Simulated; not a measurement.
**C3H6BCl2N: a spread of methods and bases**

Aim: run C3H6BCl2N under a spread of inputs, and see what each costs and gives.

Computed with an electronic-structure code, Gaussian basis. Level: the settings change from run to run.

### 1 The molecule

The geometry comes from an earlier relaxation with PBE0-D4 in a triple-zeta def2 set; it is a stationary point, not always the lowest conformer.

13 atoms, charge 0, spin multiplicity 1.

Atoms are counted from 1 here; the program's logs count them from 0.

Bond lengths: C1–C2 1.440 Å, C1–H8 1.091 Å, C1–H9 1.091 Å, C1–H10 1.091 Å, C2–N3 1.139 Å, N3–B4 1.585 Å, B4–C5 1.587 Å, B4–Cl6 1.848 Å, B4–Cl7 1.848 Å, C5–H11 1.094 Å, C5–H12 1.094 Å, C5–H13 1.092 Å. Angles: C2–C1–H8 109.4°, C2–C1–H9 109.4°, C2–C1–H10 109.8°, H8–C1–H9 109.4°, H8–C1–H10 109.4°, H9–C1–H10 109.4°, C1–C2–N3 179.2°, C2–N3–B4 178.8°, N3–B4–C5 108.7°, N3–B4–Cl6 103.5°, N3–B4–Cl7 103.5°, C5–B4–Cl6 113.8°, C5–B4–Cl7 113.8°, Cl6–B4–Cl7 112.4°, B4–C5–H11 112.0°, B4–C5–H12 112.0°, B4–C5–H13 108.7°, H11–C5–H12 108.8° and more.

Coordinates:

```
C     0.1937    0.0649    2.7530
C     0.2147    0.1692    1.3173
N     0.2419    0.2636    0.1821
B     0.3013    0.4193   -1.3943
C    -0.6656   -0.6549   -2.0495
Cl   -0.2273    2.1673   -1.6746
Cl    2.0870    0.1522   -1.7863
H    -0.1036    1.0236    3.1817
H     1.1901   -0.1985    3.1121
H    -0.5171   -0.7048    3.0574
H    -0.3647   -1.6779   -1.8066
H    -1.7051   -0.5109   -1.7418
H    -0.6247   -0.5476   -3.1358
```

### 2 PBE0-DH/6-31++G**

Set apart from the defaults: coordinates scaled by 1.25, a grid of angular degree 23, a point charge of 1.00 e beside it.

in.yaml reads:

```yaml
crystal:
  periodic: [false, false, false]
  atoms:
    - {symbol: C, position_ang: [0.242138, 0.081174, 3.441260]}
    - {symbol: C, position_ang: [0.268421, 0.211499, 1.646643]}
    - {symbol: N, position_ang: [0.302432, 0.329557, 0.227676]}
    - {symbol: B, position_ang: [0.376672, 0.524162, -1.742903]}
    - {symbol: C, position_ang: [-0.832023, -0.818659, -2.561934]}
    - {symbol: Cl, position_ang: [-0.284185, 2.709109, -2.093217]}
    - {symbol: Cl, position_ang: [2.608688, 0.190197, -2.232883]}
    - {symbol: H, position_ang: [-0.129501, 1.279525, 3.977109]}
    - {symbol: H, position_ang: [1.487658, -0.248159, 3.890146]}
    - {symbol: H, position_ang: [-0.646398, -0.880991, 3.821797]}
    - {symbol: H, position_ang: [-0.455861, -2.097376, -2.258219]}
    - {symbol: H, position_ang: [-2.131435, -0.638658, -2.177240]}
    - {symbol: H, position_ang: [-0.780856, -0.684506, -3.919734]}
basis:
  gaussian: {orbitals: "6-31++G**", final_grid: {core_spheres: 8, valence_spheres: 7, degree: 23}, point_charges: [{charge: 1.00, position_ang: [6.784, 0.065, -0.152]}]}
hamiltonian: {xc: {name: PBE0-DH}}
output: {forces: true}
```

Command:

```sh
$ dft run in.yaml --threads 4 --pin off --events-out ev --progress --plain --max-ram 11315MiB
```

Log, cut to the lines that bear on the results:

```text
Functional definition: PBE0-DH
  name "PBE0-DH"
  cite "Brémond & Adamo, J. Chem. Phys. 135, 024106 (2011) doi:10.1063/1.3604569"
  cite "Perdew, Burke & Ernzerhof, Phys. Rev. Lett. 77, 3865 (1996) doi:10.1103/PhysRevLett.77.3865"
[...]
1584 factors; integrals over basis functions are off by at most 1.1e-3 eV
[...]
mean field -30387.94741902 eV, -1116.7364699583 hartree, gradient 2.4e-6 eV, S^2 0.000000; 0 other end points of the search recorded, 0 dependent functions left out; unrestricted orbitals would lower it
15 core orbitals not correlated: weight in the atoms' cores, before any rotation towards them, 1.000 or more for the frozen orbitals, at most 0.000 for the correlated occupied ones
reference -30387.94747490 eV, -1116.7364720121 hartree; 20, 20 occupied and 142, 142 virtual orbitals, 1584 factors
second order -36.29697011 eV of doubles, -0.00000000 eV of singles
[...]
Total energy: -30392.48459617 eV, -1116.9032081431 hartree
Atom 0 at     0.242138     0.081174     3.441260 Å, force    -0.061879    -0.037948     0.988551 eV/Å
Atom 1 at     0.268421     0.211499     1.646643 Å, force     0.319543     0.930404   -10.149239 eV/Å
Atom 2 at     0.302432     0.329557     0.227676 Å, force    -0.193893    -1.048275    13.148975 eV/Å
Atom 3 at     0.376672     0.524162    -1.742903 Å, force    -1.103961    -0.232319    -1.726936 eV/Å
Atom 4 at    -0.832023    -0.818659    -2.561934 Å, force    -0.498367    -0.681674    -0.571171 eV/Å
Atom 5 at    -0.284185     2.709109    -2.093217 Å, force     1.281838    -3.666353     0.780393 eV/Å
Atom 6 at     2.608688     0.190197    -2.232883 Å, force    -3.062489     0.527778     0.986412 eV/Å
Atom 7 at    -0.129501     1.279525     3.977109 Å, force     1.303984    -4.179466    -2.271527 eV/Å
Atom 8 at     1.487658    -0.248159     3.890146 Å, force    -4.383775     1.174121    -1.948000 eV/Å
Atom 9 at    -0.646398    -0.880991     3.821797 Å, force     3.129831     3.405780    -1.724531 eV/Å
Atom 10 at    -0.455861    -2.097376    -2.258219 Å, force    -1.200624     4.563939    -0.961144 eV/Å
Atom 11 at    -2.131435    -0.638658    -2.177240 Å, force     4.667991    -0.471350    -1.223843 eV/Å
Atom 12 at    -0.780856    -0.684506    -3.919734 Å, force    -0.043357    -0.313580     4.819697 eV/Å
Dipole moment:    -0.959448    -0.718636     2.172275 e Å
```

Run time: 9.5 s. Hardware: 4 threads of Arm Neoverse V2, shared host.

Largest force 13.192 eV/Å, dipole 11.92 D.

### 3 RPBE/def2-SVP

This run has atoms shaken by 0.15 Å, D3(BJ) dispersion, high accuracy.

in.yaml reads:

```yaml
crystal:
  periodic: [false, false, false]
  atoms:
    - {symbol: C, position_ang: [0.356376, -0.002125, 2.803398]}
    - {symbol: C, position_ang: [0.191042, 0.440698, 1.395019]}
    - {symbol: N, position_ang: [0.356430, 0.031406, 0.209960]}
    - {symbol: B, position_ang: [0.584279, 0.351102, -1.498651]}
    - {symbol: C, position_ang: [-0.668977, -0.600479, -2.096455]}
    - {symbol: Cl, position_ang: [-0.741435, 2.194356, -1.718099]}
    - {symbol: Cl, position_ang: [2.101336, 0.344316, -1.798579]}
    - {symbol: H, position_ang: [0.121208, 1.098765, 3.117343]}
    - {symbol: H, position_ang: [1.441517, -0.139877, 3.238081]}
    - {symbol: H, position_ang: [-0.578193, -0.785737, 2.812421]}
    - {symbol: H, position_ang: [-0.337471, -1.658729, -1.221122]}
    - {symbol: H, position_ang: [-1.584272, -0.362214, -1.741808]}
    - {symbol: H, position_ang: [-0.659188, -0.496584, -3.051777]}
basis:
  gaussian: {orbitals: def2-SVP}
hamiltonian: {xc: {name: RPBE}, dispersion: d3bj}
accuracy: high
output: {forces: true}
```

Launched as before.

Log, cut to the lines that bear on the results:

```text
Functional definition: RPBE
  name "RPBE"
  cite "Hammer, Hansen & Nørskov, Phys. Rev. B 59, 7413 (1999) doi:10.1103/PhysRevB.59.7413"
  cite "Perdew, Burke & Ernzerhof, Phys. Rev. Lett. 77, 3865 (1996) doi:10.1103/PhysRevLett.77.3865"
[...]
3210 factors; integrals over basis functions are off by at most 3.1e-8 eV
[...]
mean field -30402.81336940 eV, -1117.2827835585 hartree, gradient 1.9e-8 eV, S^2 0.000000; 2 other end points of the search recorded, 0 dependent functions left out
[...]
reference -30402.81337313 eV, -1117.2827836954 hartree; 35, 35 occupied and 101, 101 virtual orbitals, 3210 factors
Total energy: -30404.41673687 eV, -1117.3417062260 hartree
Atom 0 at     0.356376    -0.002125     2.803398 Å, force    -1.681279     2.454631    -0.262993 eV/Å
Atom 1 at     0.191042     0.440698     1.395019 Å, force     2.912862    -5.059365    -6.750246 eV/Å
[...]
Atom 3 at     0.584279     0.351102    -1.498651 Å, force   -11.913166     0.096105     2.034897 eV/Å
Atom 4 at    -0.668977    -0.600479    -2.096455 Å, force     5.902826    -2.295383     8.834933 eV/Å
Atom 5 at    -0.741435     2.194356    -1.718099 Å, force     1.547250    -0.709500     0.393069 eV/Å
Atom 6 at     2.101336     0.344316    -1.798579 Å, force     8.113797     0.239512    -1.962324 eV/Å
Atom 7 at     0.121208     1.098765     3.117343 Å, force    -0.481807    -1.648417     1.516406 eV/Å
Atom 8 at     1.441517    -0.139877     3.238081 Å, force    -1.753672    -0.548230    -1.199156 eV/Å
Atom 9 at    -0.578193    -0.785737     2.812421 Å, force     2.267034     1.553876     1.099040 eV/Å
Atom 10 at    -0.337471    -1.658729    -1.221122 Å, force    -0.819767     1.376798    -3.126176 eV/Å
Atom 11 at    -1.584272    -0.362214    -1.741808 Å, force    -3.371282     1.298104     1.691498 eV/Å
Atom 12 at    -0.659188    -0.496584    -3.051777 Å, force     0.319859    -0.785522    -7.467529 eV/Å
Dipole moment:     0.432946    -0.586803     1.503420 e Å
```

It took 7 s on 4 threads of Arm Neoverse V2, shared host.

Largest force 12.086 eV/Å, dipole 8.03 D.

### 4 HF/aug-pcseg-2

Options: atoms shaken by 0.15 Å, a grid of angular degree 23, relativity set to scalar, high accuracy, the search for lower states set to light.

in.yaml reads:

```yaml
crystal:
  periodic: [false, false, false]
  atoms:
    - {symbol: C, position_ang: [0.358555, 0.232889, 3.035615]}
    - {symbol: C, position_ang: [0.073592, 0.175538, 1.070113]}
    - {symbol: N, position_ang: [0.255342, 0.441268, 0.057218]}
    - {symbol: B, position_ang: [0.651765, 0.431832, -1.415264]}
    - {symbol: C, position_ang: [-0.492644, -0.546261, -2.054885]}
    - {symbol: Cl, position_ang: [-0.431631, 2.335712, -1.598625]}
    - {symbol: Cl, position_ang: [2.171488, -0.032268, -1.810416]}
    - {symbol: H, position_ang: [-0.508987, 1.025260, 3.067276]}
    - {symbol: H, position_ang: [1.138137, -0.086219, 2.878886]}
    - {symbol: H, position_ang: [-0.535747, -0.321187, 3.186810]}
    - {symbol: H, position_ang: [-0.218349, -1.534515, -1.624356]}
    - {symbol: H, position_ang: [-1.694447, -0.478937, -1.455949]}
    - {symbol: H, position_ang: [-0.677200, -0.299386, -3.186619]}
basis:
  gaussian: {orbitals: aug-pcseg-2, final_grid: {core_spheres: 8, valence_spheres: 7, degree: 23}}
hamiltonian: {xc: {name: HF}, pseudopotentials: {relativity: scalar}}
accuracy: high
scf: {lower_state_search: light}
output: {forces: true}
```

The command is unchanged.

Log, cut to the lines that bear on the results:

```text
Functional definition: HF
  name "HF"
  cite "Fock, Z. Phys. 61, 126 (1930) doi:10.1007/BF01340294"
  parent pbe
[...]
7038 factors; integrals over basis functions are off by at most 3.7e-9 eV
[...]
mean field -30413.93609132 eV, -1117.6915360498 hartree, gradient 1.4e-8 eV, S^2 0.000000; 0 other end points of the search recorded, 0 dependent functions left out
[...]
reference -30413.93609132 eV, -1117.6915360498 hartree; 35, 35 occupied and 433, 433 virtual orbitals, 7038 factors
Total energy: -30413.93609132 eV, -1117.6915360498 hartree
Relativity: scalar
Atom 0 at     0.358555     0.232889     3.035615 Å, force   -21.249425     6.614797    -3.413943 eV/Å
Atom 1 at     0.073592     0.175538     1.070113 Å, force    -1.070445    -1.645377    13.196870 eV/Å
Atom 2 at     0.255342     0.441268     0.057218 Å, force     3.086076     1.275548    -8.906184 eV/Å
Atom 3 at     0.651765     0.431832    -1.415264 Å, force    -8.031707     1.331757     0.277744 eV/Å
Atom 4 at    -0.492644    -0.546261    -2.054885 Å, force    -3.743649     0.647246     1.119186 eV/Å
Atom 5 at    -0.431631     2.335712    -1.598625 Å, force     1.398947    -0.217089    -0.602387 eV/Å
Atom 6 at     2.171488    -0.032268    -1.810416 Å, force     4.556341    -0.132888    -0.903638 eV/Å
Atom 7 at    -0.508987     1.025260     3.067276 Å, force     4.421715     1.139912     0.668857 eV/Å
Atom 8 at     1.138137    -0.086219     2.878886 Å, force    15.195412    -4.815015    -0.852901 eV/Å
Atom 9 at    -0.535747    -0.321187     3.186810 Å, force     0.957616    -3.202124     0.987684 eV/Å
Atom 10 at    -0.218349    -1.534515    -1.624356 Å, force    -0.053828     0.127027    -1.894836 eV/Å
Atom 11 at    -1.694447    -0.478937    -1.455949 Å, force     3.955699     0.457981    -2.157451 eV/Å
Atom 12 at    -0.677200    -0.299386    -3.186619 Å, force     0.577247    -1.581776     2.480999 eV/Å
Dipole moment:     0.124482    -0.861662     2.246839 e Å
```

It took 2.2 min on 4 threads of Arm Neoverse V2, shared host; peak memory 9 GiB.

Largest force 22.516 eV/Å, dipole 11.57 D.

### 5 CCSD/def2-SVP

Options: correlated electrons set to all.

in.yaml reads:

```yaml
crystal:
  periodic: [false, false, false]
  atoms:
    - {symbol: C, position_ang: [0.193710, 0.064939, 2.753008]}
    - {symbol: C, position_ang: [0.214736, 0.169200, 1.317314]}
    - {symbol: N, position_ang: [0.241946, 0.263645, 0.182140]}
    - {symbol: B, position_ang: [0.301338, 0.419330, -1.394323]}
    - {symbol: C, position_ang: [-0.665619, -0.654927, -2.049547]}
    - {symbol: Cl, position_ang: [-0.227348, 2.167287, -1.674574]}
    - {symbol: Cl, position_ang: [2.086951, 0.152158, -1.786307]}
    - {symbol: H, position_ang: [-0.103601, 1.023620, 3.181687]}
    - {symbol: H, position_ang: [1.190126, -0.198527, 3.112117]}
    - {symbol: H, position_ang: [-0.517119, -0.704793, 3.057437]}
    - {symbol: H, position_ang: [-0.364688, -1.677901, -1.806575]}
    - {symbol: H, position_ang: [-1.705148, -0.510926, -1.741792]}
    - {symbol: H, position_ang: [-0.624685, -0.547605, -3.135787]}
basis:
  gaussian: {orbitals: def2-SVP}
hamiltonian: {xc: {name: HF}}
correlation: {method: ccsd, electrons: all}
```

The command is unchanged.

Log, cut to the lines that bear on the results:

```text
Functional definition: HF
  name "HF"
  cite "Fock, Z. Phys. 61, 126 (1930) doi:10.1007/BF01340294"
  parent pbe
[...]
1357 factors; integrals over basis functions are off by at most 1.5e-3 eV
[...]
mean field -30337.68033074 eV, -1114.8891885364 hartree, gradient 2.9e-6 eV, S^2 0.000000; 0 other end points of the search recorded, 0 dependent functions left out
reference -30337.68033074 eV, -1114.8891885364 hartree; 35, 35 occupied and 101, 101 virtual orbitals, 1357 factors
second order -26.14935167 eV of doubles, -0.00000000 eV of singles
cycle   1  -26.88088998 eV  change   -7.3e-1 eV  update   1.2e-1
[...]
cycle   8  -27.70413361 eV  change   -5.9e-5 eV  update   6.1e-5
Total energy: -30365.38446435 eV, -1115.9072966682 hartree
```

It took 29 s on 4 threads of Arm Neoverse V2, shared host; peak memory 1.7 GiB.

T1 0.008.

### 6 RPA/aug-cc-pVDZ

Set apart from the defaults: charge +1, multiplicity 2, correlated electrons set to outside_noble_gas.

in.yaml: that of step 5 with these lines changed.

```diff
@@ -17,4 +17,6 @@
 basis:
-  gaussian: {orbitals: def2-SVP}
+  gaussian: {orbitals: aug-cc-pVDZ}
+total_charge: 1
+magnetization: {spin_polarized: true, initial_magnetization: 1}
 hamiltonian: {xc: {name: HF}}
-correlation: {method: ccsd, electrons: all}
+correlation: {method: rpa, electrons: outside_noble_gas}
```

Same command.

Log, cut to the lines that bear on the results:

```text
Functional definition: HF
  name "HF"
  cite "Fock, Z. Phys. 61, 126 (1930) doi:10.1007/BF01340294"
  parent pbe
[...]
2210 factors; integrals over basis functions are off by at most 1.2e-3 eV
[...]
mean field -30341.27931865 eV, -1115.0214489025 hartree, gradient 3.7e-6 eV, S^2 0.760197; 9 other end points of the search recorded, 0 dependent functions left out
15 core orbitals not correlated: weight in the atoms' cores, before any rotation towards them, 1.000 or more for the frozen orbitals, at most 0.000 for the correlated occupied ones
reference -30341.27931865 eV, -1115.0214489025 hartree; 20, 19 occupied and 188, 189 virtual orbitals, 2210 factors
Total energy: -30370.42443866 eV, -1116.0925123079 hartree
```

It took 64 s on 4 threads of Arm Neoverse V2, shared host; peak memory 1.1 GiB.

⟨S²⟩ 0.760.

### 7 BLYP/cc-pVTZ-DK

Set apart from the defaults: charge -1, multiplicity 2, coordinates scaled by 0.92, density fitting with cc-pVTZ-jkfit, D3(BJ) with three-body dispersion, relativity set to scalar.

in.yaml reads:

```yaml
crystal:
  periodic: [false, false, false]
  atoms:
    - {symbol: C, position_ang: [0.178214, 0.059744, 2.532767]}
    - {symbol: C, position_ang: [0.197558, 0.155664, 1.211929]}
    - {symbol: N, position_ang: [0.222590, 0.242554, 0.167569]}
    - {symbol: B, position_ang: [0.277231, 0.385784, -1.282777]}
    - {symbol: C, position_ang: [-0.612369, -0.602533, -1.885583]}
    - {symbol: Cl, position_ang: [-0.209160, 1.993904, -1.540608]}
    - {symbol: Cl, position_ang: [1.919995, 0.139985, -1.643402]}
    - {symbol: H, position_ang: [-0.095313, 0.941730, 2.927152]}
    - {symbol: H, position_ang: [1.094916, -0.182645, 2.863148]}
    - {symbol: H, position_ang: [-0.475749, -0.648409, 2.812842]}
    - {symbol: H, position_ang: [-0.335513, -1.543669, -1.662049]}
    - {symbol: H, position_ang: [-1.568736, -0.470052, -1.602449]}
    - {symbol: H, position_ang: [-0.574710, -0.503796, -2.884924]}
basis:
  gaussian: {orbitals: cc-pVTZ-DK, fitting: {mean_field: cc-pVTZ-jkfit}}
total_charge: -1
magnetization: {spin_polarized: true, initial_magnetization: 1}
hamiltonian: {xc: {name: BLYP}, dispersion: d3bjatm, pseudopotentials: {relativity: scalar}}
output: {forces: true}
```

The command is unchanged.

Log, cut to the lines that bear on the results:

```text
Functional definition: BLYP
  name "BLYP"
  cite "Becke, Phys. Rev. A 38, 3098 (1988) doi:10.1103/PhysRevA.38.3098"
  cite "Lee, Yang & Parr, Phys. Rev. B 37, 785 (1988) doi:10.1103/PhysRevB.37.785"
[...]
817 factors; integrals over basis functions are off by at most 6.7e-1 eV
[...]
mean field -30497.89660607 eV, -1120.7770280563 hartree, gradient 4.1e-6 eV, S^2 0.750306; 7 other end points of the search recorded, 0 dependent functions left out
[...]
reference -30497.89701533 eV, -1120.7770430965 hartree; 36, 35 occupied and 266, 267 virtual orbitals, 817 factors
Total energy: -30498.68736391 eV, -1120.8060878708 hartree
Relativity: scalar
Atom 0 at     0.178214     0.059744     2.532767 Å, force     0.367810    -0.051775     0.991501 eV/Å
Atom 1 at     0.197558     0.155664     1.211929 Å, force     1.084441    -1.003184    12.378534 eV/Å
[...]
Atom 3 at     0.277231     0.385784    -1.282777 Å, force    -0.140636    -0.204563     1.797387 eV/Å
Atom 4 at    -0.612369    -0.602533    -1.885583 Å, force    -0.538093    -0.573825    -0.522302 eV/Å
Atom 5 at    -0.209160     1.993904    -1.540608 Å, force    -1.592675     5.105491    -1.336615 eV/Å
Atom 6 at     1.919995     0.139985    -1.643402 Å, force     5.234331    -0.839209    -1.640368 eV/Å
Atom 7 at    -0.095313     0.941730     2.927152 Å, force    -1.211613     3.815791     1.985338 eV/Å
Atom 8 at     1.094916    -0.182645     2.863148 Å, force     3.288363    -0.919446     1.525074 eV/Å
Atom 9 at    -0.475749    -0.648409     2.812842 Å, force    -3.111989    -3.391110     1.592697 eV/Å
Atom 10 at    -0.335513    -1.543669    -1.662049 Å, force     0.972678    -3.599938     0.906327 eV/Å
Atom 11 at    -1.568736    -0.470052    -1.602449 Å, force    -3.608391     0.414277     1.118509 eV/Å
Atom 12 at    -0.574710    -0.503796    -2.884924 Å, force     0.073627     0.292758    -3.979517 eV/Å
Dipole moment:     0.109881     0.054541    -0.821244 e Å
```

It took 34 s on 4 threads of Arm Neoverse V2, shared host.

Largest force 14.870 eV/Å, ⟨S²⟩ 0.750.

(Continued in part 2 of 2.)
